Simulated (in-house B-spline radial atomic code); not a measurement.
# Ar⁺: ionisation energy by several methods

Aim: the ionisation energy of Ar⁺ by several methods, each as the difference of two self-consistent energies (Ar⁺ and the next ion, [Ne] 3s2 3p4).

Method: scalar-relativistic (X2C), several functionals, spin-polarised, exact exchange averaged over the configuration; spherical all-electron atom at the radial basis limit. Code: in-house B-spline radial atomic code version 1.

### Step 1. The system

| Quantity | Value |
| --- | --- |
| element | argon (Z = 18) |
| charge | +1 |
| electrons | 17 |
| configuration | [Ne] 3s2 3p5 |
| nucleus | Fermi, rms radius 3.427 fm |

Outer shells as boxes (Hund's rule):

[Ne] 3s2 3p5
```
[Ne] core
3s [↑↓]
3p [↑↓][↑↓][↑ ]
```

Where spins are not typed, each open shell is filled with up spins first.

### Step 2. r2SCAN0, a global hybrid

The run's settings:

```ini
Z = 18
electrons = 17.0
configuration = [Ne] 3s2 3p5
hamiltonian = x2c
method = r2scan0
spin_polarised = True
nucleus = fermi
rms_radius = 3.4274
mass_number = 40
atomic_mass = 39.96238312204
speed_of_light = 137.035999084
exact_exchange = averaged over the configuration
```

Command:

```console
python run_scf.py task.json out
```

task.json lists these runs, among others, and the program works through them in turn.

### Step 3. ωB97X, a range-separated hybrid

Changes to the settings of step 2:

```diff
@@ -4,3 +4,3 @@
 hamiltonian = x2c
-method = r2scan0
+method = wb97x
 spin_polarised = True
```

### Step 4. M06-2X, a global hybrid

Changes to the settings of step 3:

```diff
@@ -4,3 +4,3 @@
 hamiltonian = x2c
-method = wb97x
+method = m062x
 spin_polarised = True
```

### Step 5. CAM-B3LYP, a range-separated hybrid

Changes to the settings of step 4:

```diff
@@ -4,3 +4,3 @@
 hamiltonian = x2c
-method = m062x
+method = camb3lyp
 spin_polarised = True
```

### Step 6. HSE06, a range-separated hybrid

Changes to the settings of step 5:

```diff
@@ -4,3 +4,3 @@
 hamiltonian = x2c
-method = camb3lyp
+method = hse06
 spin_polarised = True
```

### Step 7. LC-ωPBE, a range-separated hybrid

Changes to the settings of step 6:

```diff
@@ -4,3 +4,3 @@
 hamiltonian = x2c
-method = hse06
+method = lc_wpbe
 spin_polarised = True
```

**Question.** The tabulated ionisation energy is 27.6297 ± 0.00012 eV (measured; NIST Atomic Spectra Database). What does each method give, and which comes nearest?

The runs gave:

| method | rung | total energy (hartree) | ΔSCF (eV) | −ε highest (eV) | ΔSCF less tabulated (eV) |
| --- | --- | --- | --- | --- | --- |
| r2SCAN0 | global hybrid | -528.7490 | 27.714 | 23.469 (3p down) | +0.084 |
| M06-2X | global hybrid | -528.8137 | 27.629 | 25.167 (3p down) | -0.001 |
| ωB97X | range-separated hybrid | -528.8038 | 27.681 | 25.984 (3p down) | +0.051 |
| CAM-B3LYP | range-separated hybrid | -528.8203 | 27.735 | 24.869 (3p down) | +0.106 |
| HSE06 | range-separated hybrid | -528.6546 | 27.668 | 22.901 (3p down) | +0.039 |
| LC-ωPBE | range-separated hybrid | -528.6702 | 27.817 | 26.455 (3p down) | +0.188 |

Tables give 27.6297 ± 0.00012 eV (measured; NIST Atomic Spectra Database) for the ionisation energy. M06-2X misses by -0.001 eV, the least, and LC-ωPBE by +0.188 eV (0.68 %), the most. Relativistic terms that these runs lack can be as large as the gaps between close methods, so the nearest may be so by luck. Open shells are averaged (over orientations, and over spins where the run is restricted), while tables refer to the lowest levels.

**Sources of the measured values.**

From NIST Atomic Spectra Database: ionisation energy of Ar⁺ 27.6297 eV.

Time and hardware: 6 timed runs behind this took 0.75 to 6.1 s of wall time each (median 1.6 s), on one thread (processor not recorded).
